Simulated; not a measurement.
# CH₇BSSi: one molecule under many settings, part 2 of 2

Gaussian basis; the settings change from run to run.

## (7) B2GP-PLYP/cc-pVTZ

Set apart from the defaults: high accuracy.

Contents of in.yaml:

```yaml
crystal:
  periodic: [false, false, false]
  atoms:
    - {symbol: B, position_ang: [-1.059815, 1.541259, 0.012740]}
    - {symbol: C, position_ang: [-0.724353, 0.110857, -0.433055]}
    - {symbol: Si, position_ang: [0.963949, -0.341980, 0.283360]}
    - {symbol: S, position_ang: [1.648821, -2.232281, -0.446301]}
    - {symbol: H, position_ang: [-0.737073, 2.479746, -0.657545]}
    - {symbol: H, position_ang: [-1.589114, 1.745378, 1.067843]}
    - {symbol: H, position_ang: [-0.604539, -0.019094, -1.512322]}
    - {symbol: H, position_ang: [-1.394911, -0.654678, -0.028367]}
    - {symbol: H, position_ang: [0.890310, -0.356714, 1.765979]}
    - {symbol: H, position_ang: [2.013476, 0.609296, -0.156735]}
    - {symbol: H, position_ang: [0.658649, -2.938889, 0.125102]}
basis:
  gaussian: {orbitals: cc-pVTZ}
hamiltonian: {xc: {name: B2GP-PLYP}}
accuracy: high
```

Started as:

```sh
dft run in.yaml --threads 2 --pin off --events-out ev --progress --plain --max-ram 4352MiB
```

The program printed (excerpt; [...] marks lines left out):

```text
Functional definition: B2GP-PLYP
  name "B2GP-PLYP"
  cite "Karton, Tarnopolsky, Lamère, Schatz & Martin, J. Phys. Chem. A 112, 12868 (2008) doi:10.1021/jp801805p"
  cite "Becke, Phys. Rev. A 38, 3098 (1988) doi:10.1103/PhysRevA.38.3098"
  cite "Lee, Yang & Parr, Phys. Rev. B 37, 785 (1988) doi:10.1103/PhysRevB.37.785"
[...]
4022 factors; integrals over basis functions are off by at most 3.9e-9 eV
[...]
mean field -20524.35877093 eV, -754.2562729218 hartree, gradient 3.6e-8 eV, S^2 0.000000; 0 other end points of the search recorded, 0 dependent functions left out
12 core orbitals not correlated: weight in the atoms' cores, before any rotation towards them, 1.000 or more for the frozen orbitals, at most 0.000 for the correlated occupied ones
reference -20524.35879366 eV, -754.2562737569 hartree; 12, 12 occupied and 202, 202 virtual orbitals, 4022 factors
second order -18.31900781 eV of doubles, -0.00000000 eV of singles
Total energy: -20530.95363647 eV, -754.4986297601 hartree
```

It took 31 s on 2 threads of Arm Neoverse V1, shared host; peak memory 1.5 GiB.

## (8) B97M-V/def2-mTZVP

Set apart from the defaults: atoms shaken by 0.08 Å, a point charge of 1.00 e beside it, high accuracy, the search for lower states set to light.

Contents of in.yaml:

```yaml
crystal:
  periodic: [false, false, false]
  atoms:
    - {symbol: B, position_ang: [-1.239630, 1.390176, -0.079134]}
    - {symbol: C, position_ang: [-0.612631, 0.193572, -0.272565]}
    - {symbol: Si, position_ang: [0.963491, -0.400382, 0.229537]}
    - {symbol: S, position_ang: [1.656869, -2.307875, -0.463716]}
    - {symbol: H, position_ang: [-0.712057, 2.448678, -0.581639]}
    - {symbol: H, position_ang: [-1.539030, 1.834748, 1.046879]}
    - {symbol: H, position_ang: [-0.595936, 0.015188, -1.365979]}
    - {symbol: H, position_ang: [-1.345170, -0.553066, -0.056363]}
    - {symbol: H, position_ang: [0.777909, -0.501527, 1.566811]}
    - {symbol: H, position_ang: [2.143003, 0.675833, -0.112307]}
    - {symbol: H, position_ang: [0.710915, -2.903999, 0.107957]}
basis:
  gaussian: {orbitals: def2-mTZVP, point_charges: [{charge: 1.00, position_ang: [6.021, -0.423, -0.218]}]}
hamiltonian: {xc: {name: B97M-V}}
accuracy: high
scf: {lower_state_search: light}
```

The command is unchanged.

The program printed (excerpt; [...] marks lines left out):

```text
Functional definition: B97M-V
  name "B97M-V"
  cite "Mardirossian & Head-Gordon, J. Chem. Phys. 142, 074111 (2015) doi:10.1063/1.4907719"
  cite "Becke, J. Chem. Phys. 107, 8554 (1997) doi:10.1063/1.475007"
  cite "Vydrov & Van Voorhis, J. Chem. Phys. 133, 244103 (2010) doi:10.1063/1.3521275"
  # Of w^i u^j: cxij and so on, Table III.
[...]
  gx(w, u) = cx00 + cx01*u + cx02*u^2 + (cx10 + cx11*u)*w
  gss(w, u) = css00 + css02*u^2 + css10*w + (css32*w^3 + css42*w^4)*u^2
  gos(w, u) = cos00 + cos01*u + cos03*u^3 + cos10*w + cos32*w^3*u^2
[...]
      + integral(e_c_pw_mod_opposite_spin*gos(b97_w_opposite, b97_u_opposite)) + vv10(b, c)
2190 factors; integrals over basis functions are off by at most 1.2e-8 eV
[...]
mean field -20534.83622268 eV, -754.6413121715 hartree, gradient 7.8e-8 eV, S^2 0.000000; 0 other end points of the search recorded, 0 dependent functions left out
reference -20534.83622952 eV, -754.6413124228 hartree; 24, 24 occupied and 79, 79 virtual orbitals, 2190 factors
Total energy: -20534.83622952 eV, -754.6413124228 hartree
```

It took 47 s on 2 threads of Arm Neoverse V1, shared host; peak memory 0.56 GiB.

## (9) B3LYP5/def2-mTZVP

This run has the search for lower states set to full.

Contents of in.yaml:

```yaml
crystal:
  periodic: [false, false, false]
  atoms:
    - {symbol: B, position_ang: [-1.059815, 1.541259, 0.012740]}
    - {symbol: C, position_ang: [-0.724353, 0.110857, -0.433055]}
    - {symbol: Si, position_ang: [0.963949, -0.341980, 0.283360]}
    - {symbol: S, position_ang: [1.648821, -2.232281, -0.446301]}
    - {symbol: H, position_ang: [-0.737073, 2.479746, -0.657545]}
    - {symbol: H, position_ang: [-1.589114, 1.745378, 1.067843]}
    - {symbol: H, position_ang: [-0.604539, -0.019094, -1.512322]}
    - {symbol: H, position_ang: [-1.394911, -0.654678, -0.028367]}
    - {symbol: H, position_ang: [0.890310, -0.356714, 1.765979]}
    - {symbol: H, position_ang: [2.013476, 0.609296, -0.156735]}
    - {symbol: H, position_ang: [0.658649, -2.938889, 0.125102]}
basis:
  gaussian: {orbitals: def2-mTZVP}
hamiltonian: {xc: {name: B3LYP5}}
scf: {lower_state_search: full}
output: {forces: true}
```

Same command.

The program printed (excerpt; [...] marks lines left out):

```text
Functional definition: B3LYP5
  name "B3LYP5"
  cite "Stephens, Devlin, Chabalowski & Frisch, J. Phys. Chem. 98, 11623 (1994) doi:10.1021/j100096a001"
  cite "Becke, Phys. Rev. A 38, 3098 (1988) doi:10.1103/PhysRevA.38.3098"
  cite "Lee, Yang & Parr, Phys. Rev. B 37, 785 (1988) doi:10.1103/PhysRevB.37.785"
  cite "Vosko, Wilk & Nusair, Can. J. Phys. 58, 1200 (1980) doi:10.1139/p80-159"
[...]
982 factors; integrals over basis functions are off by at most 1.1e-3 eV
[...]
mean field -20537.83190456 eV, -754.7514014500 hartree, gradient 1.5e-5 eV, S^2 0.000000; 0 other end points of the search recorded, 0 dependent functions left out
[...]
reference -20537.83219242 eV, -754.7514120287 hartree; 24, 24 occupied and 79, 79 virtual orbitals, 982 factors
Total energy: -20537.83219242 eV, -754.7514120287 hartree
Atom 0 at    -1.059815     1.541259     0.012740 Å, force    -0.140017     0.211295     0.014769 eV/Å
Atom 1 at    -0.724353     0.110857    -0.433055 Å, force    -0.047249    -0.023591    -0.018265 eV/Å
Atom 2 at     0.963949    -0.341980     0.283360 Å, force     0.242621     0.303301     0.230253 eV/Å
Atom 3 at     1.648821    -2.232281    -0.446301 Å, force     0.323416    -0.184241    -0.221050 eV/Å
Atom 4 at    -0.737073     2.479746    -0.657545 Å, force    -0.036377    -0.087031     0.082831 eV/Å
Atom 5 at    -1.589114     1.745378     1.067843 Å, force     0.058532    -0.005352    -0.111478 eV/Å
Atom 6 at    -0.604539    -0.019094    -1.512322 Å, force    -0.095670     0.001186     0.011895 eV/Å
Atom 7 at    -1.394911    -0.654678    -0.028367 Å, force    -0.066892     0.034643    -0.078549 eV/Å
Atom 8 at     0.890310    -0.356714     1.765979 Å, force     0.001744     0.004729    -0.046108 eV/Å
Atom 9 at     2.013476     0.609296    -0.156735 Å, force    -0.039599    -0.033597     0.028363 eV/Å
Atom 10 at     0.658649    -2.938889     0.125102 Å, force    -0.200510    -0.221342     0.107338 eV/Å
Dipole moment:    -0.231023    -0.088762     0.058536 e Å
```

It took 2.6 s on 2 threads of Arm Neoverse V1, shared host.

Largest force 0.452 eV/Å, dipole 1.22 D.

## (10) r2SCAN0/cc-pVTZ-DK

Set apart from the defaults: finite nuclei, D4 dispersion.

in.yaml, as its differences from that of step 9:

```diff
@@ -15,5 +15,3 @@
 basis:
-  gaussian: {orbitals: def2-mTZVP}
-hamiltonian: {xc: {name: B3LYP5}}
-scf: {lower_state_search: full}
-output: {forces: true}
+  gaussian: {orbitals: cc-pVTZ-DK, nuclear_model: gaussian}
+hamiltonian: {xc: {name: r2SCAN0}, dispersion: d4}
```

The command is unchanged.

The program printed (excerpt; [...] marks lines left out):

```text
Functional definition: r2SCAN0
  name "r2SCAN0"
  cite "Bursch, Neugebauer, Ehlert & Grimme, J. Chem. Phys. 156, 134105 (2022) doi:10.1063/5.0086040"
  cite "Furness, Kaplan, Ning, Perdew & Sun, J. Phys. Chem. Lett. 11, 8208 (2020) doi:10.1021/acs.jpclett.0c02405"
  cite "Furness, Kaplan, Ning, Perdew & Sun, J. Phys. Chem. Lett. 11, 9248 (2020) doi:10.1021/acs.jpclett.0c03077"
  parent r2scan
[...]
1378 factors; their error is unknown
[...]
mean field -20585.93540237 eV, -756.5191723890 hartree, gradient 3.7e-5 eV, S^2 0.000000; 0 other end points of the search recorded, 0 dependent functions left out
reference -20585.93541292 eV, -756.5191727765 hartree; 24, 24 occupied and 202, 202 virtual orbitals, 1378 factors
Total energy: -20586.00386590 eV, -756.5216883773 hartree
Relativity: scalar
```

Wall time 7.5 s (2 threads of Arm Neoverse V1, shared host).

## (11) All runs side by side

| level | charge | multiplicity | geometry | functions | energy (eV) | time |
| --- | --- | --- | --- | --- | --- | --- |
| SVWN5/def2-mTZVP | 0 | 1 | scaled | 103 | -20451.073 | 0.6 s |
| r2SCAN0/cc-pVTZ | 0 | 1 | scaled | 226 | -20536.616 | 6.5 s |
| SPW92/pcseg-2 | -1 | 2 | scaled | 226 | -20496.124 | 6 s |
| r2SCAN/6-31G | 0 | 1 | relaxed | 58 | -20534.802 | 2.5 s |
| r2SCAN/def2-TZVP | 0 | 1 | shaken | 178 | -20536.949 | 24 s |
| B2GP-PLYP/cc-pVTZ | 0 | 1 | relaxed | 226 | -20530.954 | 31 s |
| B97M-V/def2-mTZVP | 0 | 1 | shaken, point charge | 103 | -20534.836 | 47 s |
| B3LYP5/def2-mTZVP | 0 | 1 | relaxed | 103 | -20537.832 | 2.6 s |
| r2SCAN0/cc-pVTZ-DK | 0 | 1 | relaxed | 226 | -20586.004 | 7.5 s |

## (12) Outcome

This closing draws on all 2 parts.

| quantity | value |
| --- | --- |
| runs | 9 |
| quickest | SVWN5/def2-mTZVP, 0.6 s |
| slowest | B97M-V/def2-mTZVP, 47 s |
| spread of total energies, same state and geometry | 55.1 eV |
| dipole, same state and geometry | 1.22 to 1.65 D |

**Reading.** B97M-V/def2-mTZVP took 78 times as long as SVWN5/def2-mTZVP. The jobs differ in tasks and options as well as level. The totals spread over 55 eV; they can't be compared across methods or bases. Some of these runs are scalar-relativistic and others not, which shifts the totals of all-electron atoms past neon by eV; core potentials, where a basis has them, take the core out of the total altogether. At the PBE0-D4/def2-TZVP geometry and in the same state, runs without warnings or point charges leave forces up to 1.58 eV/Å (r2SCAN/6-31G), against 9.7 eV/Å where the atoms were moved.
